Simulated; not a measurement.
# K2NaH6N3: the cost of one run

Method: DFT, PBE, plane-wave PAW, default files, scalar-relativistic, as far as a step names no other.

## (1) The starting structure

The structure is tetragonal, space group P4_2/m (No. 84). The conventional cell has a = 7.004 Å, b = 7.004 Å, c = 12.362 Å, α = 90.00°, β = 90.00°, γ = 90.00°. Around K (site symmetry 2) lie 8 H at 2.80 to 3.05 Å and 6 N at 2.86 to 3.11 Å. K (site symmetry -4) has 4 N at 2.90 Å as nearest neighbours. K (site symmetry 2/m) is surrounded by 12 H at 2.81 to 3.05 Å and 6 N at 3.06 to 3.07 Å. Around Na (site symmetry m) lie 4 N at 2.34 to 2.54 Å and 4 H at 2.54 to 2.56 Å. Around H (site symmetry 1) lie 1 N at 0.95 Å. Around H (site symmetry 1) lie 1 N at 0.82 Å. H (site symmetry 1) has 1 N at 0.88 Å as nearest neighbours. Only part of the 9 independent sites is listed.

Coordinates:

```cif
data_structure
_symmetry_space_group_name_H-M 'P 1'
_symmetry_Int_Tables_number 1
_cell_length_a 7.0044
_cell_length_b 7.0044
_cell_length_c 12.3617
_cell_angle_alpha 90.000
_cell_angle_beta 90.000
_cell_angle_gamma 90.000
_cell_volume 606.49
loop_
_atom_site_label
_atom_site_type_symbol
_atom_site_fract_x
_atom_site_fract_y
_atom_site_fract_z
_atom_site_occupancy
K1 K 0.00000 0.50000 0.15207 1
K2 K 0.50000 0.00000 0.65207 1
K3 K 0.00000 0.50000 0.84793 1
K4 K 0.50000 0.00000 0.34793 1
K5 K 0.50000 0.50000 0.25000 1
K6 K 0.50000 0.50000 0.75000 1
K7 K 0.00000 0.00000 0.00000 1
K8 K 0.00000 0.00000 0.50000 1
Na1 Na 0.36440 0.32953 0.00000 1
Na2 Na 0.67047 0.36440 0.50000 1
Na3 Na 0.63560 0.67047 0.00000 1
Na4 Na 0.32953 0.63560 0.50000 1
H1 H 0.17000 0.14900 0.21100 1
H2 H 0.85100 0.17000 0.71100 1
H3 H 0.83000 0.85100 0.21100 1
H4 H 0.14900 0.83000 0.71100 1
H5 H 0.83000 0.85100 0.78900 1
H6 H 0.14900 0.83000 0.28900 1
H7 H 0.17000 0.14900 0.78900 1
H8 H 0.85100 0.17000 0.28900 1
H9 H 0.32000 0.09000 0.15200 1
H10 H 0.91000 0.32000 0.65200 1
H11 H 0.68000 0.91000 0.15200 1
H12 H 0.09000 0.68000 0.65200 1
H13 H 0.68000 0.91000 0.84800 1
H14 H 0.09000 0.68000 0.34800 1
H15 H 0.32000 0.09000 0.84800 1
H16 H 0.91000 0.32000 0.34800 1
H17 H 0.71100 0.26100 0.05390 1
H18 H 0.73900 0.71100 0.55390 1
H19 H 0.28900 0.73900 0.05390 1
H20 H 0.26100 0.28900 0.55390 1
H21 H 0.28900 0.73900 0.94610 1
H22 H 0.26100 0.28900 0.44610 1
H23 H 0.71100 0.26100 0.94610 1
H24 H 0.73900 0.71100 0.44610 1
N1 N 0.26730 0.19280 0.16351 1
N2 N 0.80720 0.26730 0.66351 1
N3 N 0.73270 0.80720 0.16351 1
N4 N 0.19280 0.73270 0.66351 1
N5 N 0.73270 0.80720 0.83649 1
N6 N 0.19280 0.73270 0.33649 1
N7 N 0.26730 0.19280 0.83649 1
N8 N 0.80720 0.26730 0.33649 1
N9 N 0.72650 0.34110 0.00000 1
N10 N 0.65890 0.72650 0.50000 1
N11 N 0.27350 0.65890 0.00000 1
N12 N 0.34110 0.27350 0.50000 1
```

## (2) Single point at the given positions

input.yaml reads:

```yaml
crystal:
  lattice:
    - [7.0044, 0.0, 0.0]
    - [0.0, 7.0044, 0.0]
    - [0.0, 0.0, 12.3617]
  atoms:
    - { symbol: K, position: [0.0, 0.5, 0.15207] }
    - { symbol: K, position: [0.5, 0.0, 0.65207] }
    - { symbol: K, position: [0.0, 0.5, 0.84793] }
    - { symbol: K, position: [0.5, 0.0, 0.34793] }
    - { symbol: K, position: [0.5, 0.5, 0.25] }
    - { symbol: K, position: [0.5, 0.5, 0.75] }
    - { symbol: K, position: [0.0, 0.0, 0.0] }
    - { symbol: K, position: [0.0, 0.0, 0.5] }
    - { symbol: Na, position: [0.3644, 0.32953, 0.0] }
    - { symbol: Na, position: [0.67047, 0.3644, 0.5] }
    - { symbol: Na, position: [0.6356, 0.67047, 0.0] }
    - { symbol: Na, position: [0.32953, 0.6356, 0.5] }
    - { symbol: H, position: [0.17, 0.149, 0.211] }
    - { symbol: H, position: [0.851, 0.17, 0.711] }
    - { symbol: H, position: [0.83, 0.851, 0.211] }
    - { symbol: H, position: [0.149, 0.83, 0.711] }
    - { symbol: H, position: [0.83, 0.851, 0.789] }
    - { symbol: H, position: [0.149, 0.83, 0.289] }
    - { symbol: H, position: [0.17, 0.149, 0.789] }
    - { symbol: H, position: [0.851, 0.17, 0.289] }
    - { symbol: H, position: [0.32, 0.09, 0.152] }
    - { symbol: H, position: [0.91, 0.32, 0.652] }
    - { symbol: H, position: [0.68, 0.91, 0.152] }
    - { symbol: H, position: [0.09, 0.68, 0.652] }
    - { symbol: H, position: [0.68, 0.91, 0.848] }
    - { symbol: H, position: [0.09, 0.68, 0.348] }
    - { symbol: H, position: [0.32, 0.09, 0.848] }
    - { symbol: H, position: [0.91, 0.32, 0.348] }
    - { symbol: H, position: [0.711, 0.261, 0.0539] }
    - { symbol: H, position: [0.739, 0.711, 0.5539] }
    - { symbol: H, position: [0.289, 0.739, 0.0539] }
    - { symbol: H, position: [0.261, 0.289, 0.5539] }
    - { symbol: H, position: [0.289, 0.739, 0.9461] }
    - { symbol: H, position: [0.261, 0.289, 0.4461] }
    - { symbol: H, position: [0.711, 0.261, 0.9461] }
    - { symbol: H, position: [0.739, 0.711, 0.4461] }
    - { symbol: "N", position: [0.2673, 0.1928, 0.16351] }
    - { symbol: "N", position: [0.8072, 0.2673, 0.66351] }
    - { symbol: "N", position: [0.7327, 0.8072, 0.16351] }
    - { symbol: "N", position: [0.1928, 0.7327, 0.66351] }
    - { symbol: "N", position: [0.7327, 0.8072, 0.83649] }
    - { symbol: "N", position: [0.1928, 0.7327, 0.33649] }
    - { symbol: "N", position: [0.2673, 0.1928, 0.83649] }
    - { symbol: "N", position: [0.8072, 0.2673, 0.33649] }
    - { symbol: "N", position: [0.7265, 0.3411, 0.0] }
    - { symbol: "N", position: [0.6589, 0.7265, 0.5] }
    - { symbol: "N", position: [0.2735, 0.6589, 0.0] }
    - { symbol: "N", position: [0.3411, 0.2735, 0.5] }
kpoints:
  mp_grid: { grid: [4, 4, 3] }
scf:
  occupations: { method: fermi_dirac, width: 0.02 }
hamiltonian:
  xc: pbe
  pseudopotentials: { kind: paw }
output:
  forces: true
  stress: true
  populations: true
  efg:
    quadrupole_moments_barn: { K: 0.0603, Na: 0.104, H: 0.00285783, "N": 0.02044 }
    contact_densities: true
  write_density: true
  write_potential: true
  elf: true
  volumetric_format: npy
```

The run is started by

```
$ dft run input.yaml --threads 1 --pin off --max-ram 3072MiB --backend cpu --events-out ev --progress --plain --runs-dir out
```

**Question.** How long does this run take on 1 thread of Arm Neoverse N1, shared host, and how much memory does it need?

About 3.9 min, with a peak of 1.3 GiB.
